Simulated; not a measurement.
# GeH₁₁NSi₃: one molecule under many settings

How do the results and run time of GeH₁₁NSi₃ respond when the settings are drawn wide?

The runs use an electronic-structure code, Gaussian basis; the settings change from run to run.

### Step 1. The geometry

The structure was relaxed beforehand with PBE0-D4 in a triple-zeta def2 set.

SMILES `[SiH3][SiH2][N]([SiH3])[GeH3]`, 16 atoms, charge 0, spin multiplicity 1.

Atoms are counted from 1 here; the program's logs count them from 0.

Bond lengths: Si1–Si2 2.345 Å, Si1–H6 1.490 Å, Si1–H7 1.489 Å, Si1–H8 1.488 Å, Si2–N3 1.734 Å, Si2–H9 1.491 Å, Si2–H10 1.492 Å, N3–Si4 1.729 Å, N3–Ge5 1.854 Å, Si4–H11 1.489 Å, Si4–H12 1.488 Å, Si4–H13 1.488 Å, Ge5–H14 1.537 Å, Ge5–H15 1.537 Å, Ge5–H16 1.538 Å. Angles: Si2–Si1–H6 110.0°, Si2–Si1–H7 111.2°, Si2–Si1–H8 110.2°, H6–Si1–H7 108.4°, H6–Si1–H8 108.1°, H7–Si1–H8 108.8°, Si1–Si2–N3 111.9°, Si1–Si2–H9 109.2°, Si1–Si2–H10 109.4°, N3–Si2–H9 110.9°, N3–Si2–H10 107.3°, H9–Si2–H10 108.1°, Si2–N3–Si4 120.5°, Si2–N3–Ge5 119.8°, Si4–N3–Ge5 119.7°, N3–Si4–H11 107.7°, N3–Si4–H12 111.5°, N3–Si4–H13 111.9° and more.

### Step 2. wB97M-V/6-31G*

in.yaml reads:

```yaml
crystal:
  periodic: [false, false, false]
  atoms:
    - {symbol: Si, position_ang: [0.704298, 1.570053, -1.985783]}
    - {symbol: Si, position_ang: [1.239828, -0.132135, -0.463714]}
    - {symbol: N, position_ang: [-0.100749, -0.525450, 0.563342]}
    - {symbol: Si, position_ang: [-0.931257, -2.031165, 0.385549]}
    - {symbol: Ge, position_ang: [-0.673197, 0.694319, 1.836699]}
    - {symbol: H, position_ang: [0.225225, 2.776304, -1.254029]}
    - {symbol: H, position_ang: [1.888154, 1.955229, -2.802609]}
    - {symbol: H, position_ang: [-0.382453, 1.120879, -2.898344]}
    - {symbol: H, position_ang: [2.423141, 0.285151, 0.342310]}
    - {symbol: H, position_ang: [1.602411, -1.370215, -1.212821]}
    - {symbol: H, position_ang: [-2.107906, -2.010727, 1.297774]}
    - {symbol: H, position_ang: [-1.406053, -2.230105, -1.011019]}
    - {symbol: H, position_ang: [-0.066456, -3.188802, 0.741515]}
    - {symbol: H, position_ang: [0.329157, 1.859109, 1.802869]}
    - {symbol: H, position_ang: [-0.680221, 0.016988, 3.216241]}
    - {symbol: H, position_ang: [-2.086821, 1.187865, 1.486320]}
basis:
  gaussian: {orbitals: "6-31G*"}
hamiltonian: {xc: {name: wB97M-V}}
output: {forces: true}
```

Run with:

```
dft run in.yaml --threads 4 --pin off --events-out ev --progress --plain --max-ram 11315MiB
```

Log:

```text
Functional definition: wB97M-V
  name "wB97M-V"
  cite "Mardirossian & Head-Gordon, J. Chem. Phys. 144, 214110 (2016) doi:10.1063/1.4952647"
  cite "Becke, J. Chem. Phys. 107, 8554 (1997) doi:10.1063/1.475007"
  cite "Vydrov & Van Voorhis, J. Chem. Phys. 133, 244103 (2010) doi:10.1063/1.3521275"
  # Of w^i u^j: cxij and so on, Table III.
  parameter omega = 0.3/bohr
  parameter cx = 0.15
  parameter cx01 = 1.007
  parameter cx10 = 0.259
  parameter css00 = 0.443
  parameter css04 = -1.437
  parameter css10 = -4.535
  parameter css20 = -3.390
  parameter css43 = 4.278
  parameter cos00 = 1.000
  parameter cos10 = 1.358
  parameter cos20 = 2.924
  parameter cos21 = -8.812
  parameter cos60 = -1.390
  parameter cos61 = 9.142
  parameter b = 6.0
  parameter c = 0.01
  gx(w, u) = 1 - cx + cx01*u + cx10*w
  gss(w, u) = css00 + css04*u^4 + css10*w + css20*w^2 + css43*w^4*u^3
  gos(w, u) = cos00 + cos10*w + (cos20 + cos21*u)*w^2 + (cos60 + cos61*u)*w^6
  exchange = spin_sum(e_x_unif_sr(omega)*gx(b97_w, b97_u_x)) + cx*exact_x_sr(omega) + exact_x_lr(omega)
  correlation = spin_sum(e_c_pw_mod_same_spin*gss(b97_w, b97_u_same))
      + integral(e_c_pw_mod_opposite_spin*gos(b97_w_opposite, b97_u_opposite)) + vv10(b, c)
1292 factors; integrals over basis functions are off by at most 8.3e-4 eV
409 factors; integrals over basis functions are off by at most 3.1e-6 eV
mean field evaluation 1: about -81800.9761 eV, gradient 4.9e1 eV
mean field evaluation 2: about -81798.9833 eV, gradient 5.7e1 eV
mean field evaluation 4: about -81805.5116 eV, gradient 1.3e0 eV
mean field evaluation 8: about -81805.6370 eV, gradient 2.1e-2 eV
mean field -81805.63699078 eV, -3006.3017095589 hartree, gradient 8.5e-5 eV, S^2 0.000000; 0 other end points of the search recorded, 0 dependent functions left out
the calculation of the forces begins
reference -81805.63705539 eV, -3006.3017119334 hartree; 46, 46 occupied and 83, 83 virtual orbitals, 1292 factors
Total energy: -81805.63705539 eV, -3006.3017119334 hartree
Atom 0 at     0.704298     1.570053    -1.985783 Å, force     0.015824    -0.049848     0.034096 eV/Å
Atom 1 at     1.239828    -0.132135    -0.463714 Å, force     0.273060     0.134810    -0.198482 eV/Å
Atom 2 at    -0.100749    -0.525450     0.563342 Å, force    -0.054061     0.122151     0.119452 eV/Å
Atom 3 at    -0.931257    -2.031165     0.385549 Å, force    -0.166069    -0.280103    -0.017892 eV/Å
Atom 4 at    -0.673197     0.694319     1.836699 Å, force    -0.041055     0.063792     0.079628 eV/Å
Atom 5 at     0.225225     2.776304    -1.254029 Å, force     0.008036    -0.035149    -0.034807 eV/Å
Atom 6 at     1.888154     1.955229    -2.802609 Å, force    -0.049561    -0.006199     0.019617 eV/Å
Atom 7 at    -0.382453     1.120879    -2.898344 Å, force     0.040542     0.030187     0.023155 eV/Å
Atom 8 at     2.423141     0.285151     0.342310 Å, force    -0.025046    -0.019882    -0.040940 eV/Å
Atom 9 at     1.602411    -1.370215    -1.212821 Å, force    -0.002409     0.044989     0.023671 eV/Å
Atom 10 at    -2.107906    -2.010727     1.297774 Å, force     0.041821    -0.010347    -0.037791 eV/Å
Atom 11 at    -1.406053    -2.230105    -1.011019 Å, force     0.006223    -0.019442     0.051803 eV/Å
Atom 12 at    -0.066456    -3.188802     0.741515 Å, force    -0.052397     0.017380    -0.022425 eV/Å
Atom 13 at     0.329157     1.859109     1.802869 Å, force    -0.018347    -0.014140     0.006328 eV/Å
Atom 14 at    -0.680221     0.016988     3.216241 Å, force    -0.004677     0.023527    -0.020745 eV/Å
Atom 15 at    -2.086821     1.187865     1.486320 Å, force     0.028116    -0.001724     0.015331 eV/Å
Dipole moment:    -0.033357     0.074789     0.150625 e Å
```

Run time: 14 s. Hardware: 4 threads of Arm Neoverse V1, shared host; peak memory 0.56 GiB.

Largest force 0.363 eV/Å, dipole 0.82 D.

### Step 3. SPW92/def2-TZVPP

This run has charge +1, multiplicity 2.

Changes to in.yaml since step 2:

```diff
@@ -20,4 +20,5 @@
 basis:
-  gaussian: {orbitals: "6-31G*"}
-hamiltonian: {xc: {name: wB97M-V}}
-output: {forces: true}
+  gaussian: {orbitals: def2-TZVPP}
+total_charge: 1
+magnetization: {spin_polarized: true, initial_magnetization: 1}
+hamiltonian: {xc: {name: SPW92}}
```

Launched as before.

Log:

```text
Functional definition: SPW92
  name "SPW92"
  cite "Dirac, Proc. Camb. Phil. Soc. 26, 376 (1930) doi:10.1017/S0305004100016108"
  cite "Slater, Phys. Rev. 81, 385 (1951) doi:10.1103/PhysRev.81.385"
  cite "Perdew & Wang, Phys. Rev. B 45, 13244 (1992) doi:10.1103/PhysRevB.45.13244"
  exchange = slater_x
  correlation = pw_c
2026 factors; their error is unknown
mean field evaluation 1: about -81599.0098 eV, gradient 7.0e1 eV
mean field evaluation 2: about -81471.9157 eV, gradient 1.4e2 eV
mean field evaluation 4: about -81615.5608 eV, gradient 2.3e1 eV
mean field evaluation 8: about -81618.7726 eV, gradient 7.5e-1 eV
mean field evaluation 16: about -81618.7138 eV, gradient 2.4e-3 eV
mean field evaluation 32: about -81617.0170 eV, gradient 3.2e0 eV
mean field -81618.71382459 eV, -2999.4324099026 hartree, gradient 6.6e-6 eV, S^2 0.751937; 4 other end points of the search recorded, 0 dependent functions left out
reference -81618.71388281 eV, -2999.4324120421 hartree; 46, 45 occupied and 313, 314 virtual orbitals, 2026 factors
Total energy: -81618.71388281 eV, -2999.4324120421 hartree
```

Wall time 11 s (4 threads of Arm Neoverse V1, shared host); peak memory 1 GiB.

⟨S²⟩ 0.752.

### Step 4. HF/def2-TZVP

Set apart from the defaults: charge +1, multiplicity 2, coordinates scaled by 0.96, high accuracy.

in.yaml reads:

```yaml
crystal:
  periodic: [false, false, false]
  atoms:
    - {symbol: Si, position_ang: [0.676126, 1.507251, -1.906352]}
    - {symbol: Si, position_ang: [1.190234, -0.126850, -0.445166]}
    - {symbol: N, position_ang: [-0.096719, -0.504432, 0.540808]}
    - {symbol: Si, position_ang: [-0.894007, -1.949918, 0.370127]}
    - {symbol: Ge, position_ang: [-0.646269, 0.666546, 1.763231]}
    - {symbol: H, position_ang: [0.216216, 2.665252, -1.203868]}
    - {symbol: H, position_ang: [1.812628, 1.877020, -2.690505]}
    - {symbol: H, position_ang: [-0.367155, 1.076044, -2.782411]}
    - {symbol: H, position_ang: [2.326216, 0.273745, 0.328617]}
    - {symbol: H, position_ang: [1.538314, -1.315406, -1.164308]}
    - {symbol: H, position_ang: [-2.023590, -1.930298, 1.245863]}
    - {symbol: H, position_ang: [-1.349811, -2.140901, -0.970579]}
    - {symbol: H, position_ang: [-0.063797, -3.061250, 0.711855]}
    - {symbol: H, position_ang: [0.315991, 1.784744, 1.730754]}
    - {symbol: H, position_ang: [-0.653012, 0.016309, 3.087591]}
    - {symbol: H, position_ang: [-2.003349, 1.140350, 1.426867]}
basis:
  gaussian: {orbitals: def2-TZVP}
total_charge: 1
magnetization: {spin_polarized: true, initial_magnetization: 1}
hamiltonian: {xc: {name: HF}}
accuracy: high
output: {forces: true}
```

Launched as before.

Log:

```text
Functional definition: HF
  name "HF"
  cite "Fock, Z. Phys. 61, 126 (1930) doi:10.1007/BF01340294"
  parent pbe
  exchange = exact_x
  correlation = 0
4836 factors; integrals over basis functions are off by at most 1.5e-8 eV
mean field evaluation 1: about -81702.3734 eV, gradient 3.7e1 eV
mean field evaluation 2: about -81702.4047 eV, gradient 3.7e1 eV
mean field evaluation 4: about -81709.3403 eV, gradient 4.1e0 eV
mean field evaluation 8: about -81709.7409 eV, gradient 1.1e0 eV
mean field evaluation 16: about -81709.9086 eV, gradient 5.6e-7 eV
mean field evaluation 32: about -81706.9149 eV, gradient 3.4e0 eV
mean field -81709.90860077 eV, -3002.7837561132 hartree, gradient 1.8e-8 eV, S^2 0.774348; 0 other end points of the search recorded, 0 dependent functions left out
the calculation of the forces begins
reference -81709.90860077 eV, -3002.7837561132 hartree; 46, 45 occupied and 210, 211 virtual orbitals, 4836 factors
Total energy: -81709.90860077 eV, -3002.7837561132 hartree
Atom 0 at     0.676126     1.507251    -1.906352 Å, force    -0.751087     1.378374    -1.083677 eV/Å
Atom 1 at     1.190234    -0.126850    -0.445166 Å, force     3.577171    -0.099095    -1.966891 eV/Å
Atom 2 at    -0.096719    -0.504432     0.540808 Å, force     0.449363     0.453777     0.047794 eV/Å
Atom 3 at    -0.894007    -1.949918     0.370127 Å, force    -2.794663    -4.388337    -0.379505 eV/Å
Atom 4 at    -0.646269     0.666546     1.763231 Å, force    -1.139677     2.907549     3.013857 eV/Å
Atom 5 at     0.216216     2.665252    -1.203868 Å, force    -0.293971     0.678650     0.676562 eV/Å
Atom 6 at     1.812628     1.877020    -2.690505 Å, force     0.980745    -0.094036    -0.275060 eV/Å
Atom 7 at    -0.367155     1.076044    -2.782411 Å, force    -0.726101    -0.515880    -0.485965 eV/Å
Atom 8 at     2.326216     0.273745     0.328617 Å, force     0.451006     0.289352     0.825034 eV/Å
Atom 9 at     1.538314    -1.315406    -1.164308 Å, force     0.057542    -0.833037    -0.357457 eV/Å
Atom 10 at    -2.023590    -1.930298     1.245863 Å, force    -0.618560     0.247194     0.598583 eV/Å
Atom 11 at    -1.349811    -2.140901    -0.970579 Å, force    -0.074733     0.325380    -0.968044 eV/Å
Atom 12 at    -0.063797    -3.061250     0.711855 Å, force     0.927382    -0.330142     0.337587 eV/Å
Atom 13 at     0.315991     1.784744     1.730754 Å, force     0.804282     0.707449    -0.175877 eV/Å
Atom 14 at    -0.653012     0.016309     3.087591 Å, force     0.119547    -0.802965     0.782603 eV/Å
Atom 15 at    -2.003349     1.140350     1.426867 Å, force    -0.968245     0.075768    -0.589544 eV/Å
Dipole moment:     0.060929    -0.236463    -0.013200 e Å
```

It took 55 s on 4 threads of Arm Neoverse V1, shared host; peak memory 2.6 GiB.

Largest force 5.216 eV/Å, ⟨S²⟩ 0.774.

### Step 5. wB97X-V/pcseg-2

Options: finite nuclei, high accuracy.

in.yaml reads:

```yaml
crystal:
  periodic: [false, false, false]
  atoms:
    - {symbol: Si, position_ang: [0.704298, 1.570053, -1.985783]}
    - {symbol: Si, position_ang: [1.239828, -0.132135, -0.463714]}
    - {symbol: N, position_ang: [-0.100749, -0.525450, 0.563342]}
    - {symbol: Si, position_ang: [-0.931257, -2.031165, 0.385549]}
    - {symbol: Ge, position_ang: [-0.673197, 0.694319, 1.836699]}
    - {symbol: H, position_ang: [0.225225, 2.776304, -1.254029]}
    - {symbol: H, position_ang: [1.888154, 1.955229, -2.802609]}
    - {symbol: H, position_ang: [-0.382453, 1.120879, -2.898344]}
    - {symbol: H, position_ang: [2.423141, 0.285151, 0.342310]}
    - {symbol: H, position_ang: [1.602411, -1.370215, -1.212821]}
    - {symbol: H, position_ang: [-2.107906, -2.010727, 1.297774]}
    - {symbol: H, position_ang: [-1.406053, -2.230105, -1.011019]}
    - {symbol: H, position_ang: [-0.066456, -3.188802, 0.741515]}
    - {symbol: H, position_ang: [0.329157, 1.859109, 1.802869]}
    - {symbol: H, position_ang: [-0.680221, 0.016988, 3.216241]}
    - {symbol: H, position_ang: [-2.086821, 1.187865, 1.486320]}
basis:
  gaussian: {orbitals: pcseg-2, nuclear_model: gaussian}
hamiltonian: {xc: {name: wB97X-V}}
accuracy: high
```

Launched as before.

Log:

```text
Functional definition: wB97X-V
  name "wB97X-V"
  cite "Mardirossian & Head-Gordon, Phys. Chem. Chem. Phys. 16, 9904 (2014) doi:10.1039/C3CP54374A"
  cite "Becke, J. Chem. Phys. 107, 8554 (1997) doi:10.1063/1.475007"
  cite "Vydrov & Van Voorhis, J. Chem. Phys. 133, 244103 (2010) doi:10.1063/1.3521275"
  parameter omega = 0.3/bohr
  parameter cx = 0.167
  parameter cx1 = 0.603
  parameter cx2 = 1.194
  parameter css0 = 0.556
  parameter css1 = -0.257
  parameter cos0 = 1.219
  parameter cos1 = -1.850
  parameter b = 6.0
  parameter c = 0.01
  exchange = spin_sum(e_x_unif_sr(omega)*poly(b97_u_x, 1 - cx, cx1, cx2)) + cx*exact_x_sr(omega) + exact_x_lr(omega)
  correlation = spin_sum(e_c_pw_same_spin*poly(b97_u_same, css0, css1))
      + integral(e_c_pw_opposite_spin*poly(b97_u_opposite, cos0, cos1)) + vv10(b, c)
6047 factors; integrals over basis functions are off by at most 7.7e-8 eV
770 factors; integrals over basis functions are off by at most 2.6e-9 eV
mean field evaluation 1: about -81808.9861 eV, gradient 5.5e1 eV
mean field evaluation 2: about -81806.9913 eV, gradient 6.1e1 eV
mean field evaluation 4: about -81814.6509 eV, gradient 1.9e0 eV
mean field evaluation 8: about -81814.8007 eV, gradient 1.2e-1 eV
mean field evaluation 16: about -81814.8008 eV, gradient 5.4e-5 eV
mean field -81814.80076874 eV, -3006.6384721875 hartree, gradient 1.9e-8 eV, S^2 0.000000; 0 other end points of the search recorded, 0 dependent functions left out
reference -81814.80076845 eV, -3006.6384721768 hartree; 46, 46 occupied and 283, 283 virtual orbitals, 6047 factors
Total energy: -81814.80076845 eV, -3006.6384721768 hartree
```

Run time: 2.1 min. Hardware: 4 threads of Arm Neoverse V1, shared host; peak memory 4.5 GiB.

### Step 6. wB97/aug-cc-pVTZ

Options: multiplicity 3, coordinates scaled by 0.92, the search for lower states set to light.

in.yaml reads:

```yaml
crystal:
  periodic: [false, false, false]
  atoms:
    - {symbol: Si, position_ang: [0.647954, 1.444449, -1.826920]}
    - {symbol: Si, position_ang: [1.140641, -0.121565, -0.426617]}
    - {symbol: N, position_ang: [-0.092689, -0.483414, 0.518274]}
    - {symbol: Si, position_ang: [-0.856757, -1.868671, 0.354705]}
    - {symbol: Ge, position_ang: [-0.619341, 0.638774, 1.689764]}
    - {symbol: H, position_ang: [0.207207, 2.554199, -1.153707]}
    - {symbol: H, position_ang: [1.737102, 1.798811, -2.578400]}
    - {symbol: H, position_ang: [-0.351857, 1.031209, -2.666477]}
    - {symbol: H, position_ang: [2.229290, 0.262339, 0.314925]}
    - {symbol: H, position_ang: [1.474218, -1.260597, -1.115795]}
    - {symbol: H, position_ang: [-1.939274, -1.849869, 1.193952]}
    - {symbol: H, position_ang: [-1.293569, -2.051697, -0.930138]}
    - {symbol: H, position_ang: [-0.061139, -2.933698, 0.682194]}
    - {symbol: H, position_ang: [0.302824, 1.710380, 1.658639]}
    - {symbol: H, position_ang: [-0.625803, 0.015629, 2.958942]}
    - {symbol: H, position_ang: [-1.919876, 1.092836, 1.367415]}
basis:
  gaussian: {orbitals: aug-cc-pVTZ}
magnetization: {spin_polarized: true, initial_magnetization: 2}
hamiltonian: {xc: {name: wB97}}
scf: {lower_state_search: light}
```

Launched as before.

Log:

```text
Functional definition: wB97
  name "wB97"
  cite "Chai & Head-Gordon, J. Chem. Phys. 128, 084106 (2008) doi:10.1063/1.2834918"
  cite "Becke, J. Chem. Phys. 107, 8554 (1997) doi:10.1063/1.475007"
  parameter omega = 0.4/bohr
  parameter cx1 = 1.13116
  parameter cx2 = -2.74915
  parameter cx3 = 12.0900
  parameter cx4 = -5.71642
  parameter css1 = -2.55352
  parameter css2 = 11.8926
  parameter css3 = -26.9452
  parameter css4 = 17.0927
  parameter cos1 = 3.99051
  parameter cos2 = -17.0066
  parameter cos3 = 1.07292
  parameter cos4 = 8.88211
  # The coefficients of nought are those of the uniform gas.
  exchange = spin_sum(e_x_unif_sr(omega)*poly(b97_u_x, 1, cx1, cx2, cx3, cx4)) + exact_x_lr(omega)
  correlation = spin_sum(e_c_pw_same_spin*poly(b97_u_same, 1, css1, css2, css3, css4))
      + integral(e_c_pw_opposite_spin*poly(b97_u_opposite, 1, cos1, cos2, cos3, cos4))
2346 factors; their error is unknown
1199 factors; integrals over basis functions are off by at most 1.5e-5 eV
mean field evaluation 1: about -81810.2537 eV, gradient 4.4e1 eV
mean field evaluation 2: about -81806.8812 eV, gradient 5.1e1 eV
mean field evaluation 4: about -81817.9649 eV, gradient 2.7e0 eV
mean field evaluation 8: about -81818.0644 eV, gradient 4.3e-1 eV
mean field evaluation 16: about -81818.0612 eV, gradient 2.6e-2 eV
mean field evaluation 32: about -81818.0615 eV, gradient 6.6e-5 eV
mean field -81818.06153202 eV, -3006.7583030279 hartree, gradient 2.1e-5 eV, S^2 2.008987; 4 other end points of the search recorded, 0 dependent functions left out
reference -81818.06152056 eV, -3006.7583026067 hartree; 47, 45 occupied and 461, 463 virtual orbitals, 2346 factors
Total energy: -81818.06152056 eV, -3006.7583026067 hartree
```

Run time: 4.8 min. Hardware: 4 threads of Arm Neoverse V1, shared host; peak memory 4.6 GiB.

⟨S²⟩ 2.009.

### Step 7. r2SCANh/aug-cc-pVTZ

Options: unrestricted orbitals, atoms shaken by 0.08 Å.

in.yaml reads:

```yaml
crystal:
  periodic: [false, false, false]
  atoms:
    - {symbol: Si, position_ang: [0.685647, 1.482775, -1.885475]}
    - {symbol: Si, position_ang: [1.223939, -0.206133, -0.483568]}
    - {symbol: N, position_ang: [-0.017534, -0.593033, 0.602861]}
    - {symbol: Si, position_ang: [-0.998740, -2.009630, 0.476383]}
    - {symbol: Ge, position_ang: [-0.557306, 0.720285, 1.817018]}
    - {symbol: H, position_ang: [0.214499, 2.750361, -1.241251]}
    - {symbol: H, position_ang: [1.923937, 1.941659, -2.834942]}
    - {symbol: H, position_ang: [-0.464015, 1.119450, -3.013206]}
    - {symbol: H, position_ang: [2.287555, 0.342901, 0.375816]}
    - {symbol: H, position_ang: [1.531530, -1.473056, -1.138251]}
    - {symbol: H, position_ang: [-2.147964, -1.972937, 1.166002]}
    - {symbol: H, position_ang: [-1.575040, -2.198292, -1.071716]}
    - {symbol: H, position_ang: [-0.031954, -3.154767, 0.772212]}
    - {symbol: H, position_ang: [0.390887, 1.740651, 1.709025]}
    - {symbol: H, position_ang: [-0.694483, 0.135392, 3.267339]}
    - {symbol: H, position_ang: [-2.236814, 1.191425, 1.514041]}
basis:
  gaussian: {orbitals: aug-cc-pVTZ}
magnetization: {spin_polarized: true, initial_magnetization: 0}
hamiltonian: {xc: {name: r2SCANh}}
```

Same command.

Log:

```text
Functional definition: r2SCANh
  name "r2SCANh"
  cite "Bursch, Neugebauer, Ehlert & Grimme, J. Chem. Phys. 156, 134105 (2022) doi:10.1063/5.0086040"
  cite "Furness, Kaplan, Ning, Perdew & Sun, J. Phys. Chem. Lett. 11, 8208 (2020) doi:10.1021/acs.jpclett.0c02405"
  cite "Furness, Kaplan, Ning, Perdew & Sun, J. Phys. Chem. Lett. 11, 9248 (2020) doi:10.1021/acs.jpclett.0c03077"
  parent r2scan
  parameter a = 0.1
  parameter k0 = 0.174
  parameter k1 = 0.065
  parameter a1 = 4.9479
  exchange = (1 - a)*r2scan_x(k0 = k0, k1 = k1, a1 = a1) + a*exact_x
  correlation = r2scan_c
2365 factors; their error is unknown
mean field evaluation 1: about -81809.0358 eV, gradient 4.9e1 eV
mean field evaluation 2: about -81768.0230 eV, gradient 9.5e1 eV
mean field evaluation 4: about -81818.3502 eV, gradient 4.5e0 eV
mean field evaluation 8: about -81818.4483 eV, gradient 5.7e-2 eV
mean field evaluation 16: about -81818.5671 eV, gradient 9.8e-5 eV
mean field -81818.56713197 eV, -3006.7768834831 hartree, gradient 4.3e-5 eV, S^2 0.000000; 0 other end points of the search recorded, 0 dependent functions left out
reference -81818.56717213 eV, -3006.7768849590 hartree; 46, 46 occupied and 462, 462 virtual orbitals, 2365 factors
Total energy: -81818.56717213 eV, -3006.7768849590 hartree
```

Run time: 82 s. Hardware: 4 threads of Arm Neoverse V1, shared host; peak memory 2.6 GiB.

⟨S²⟩ 0.000.

(Part 1 of 2 ends here.)
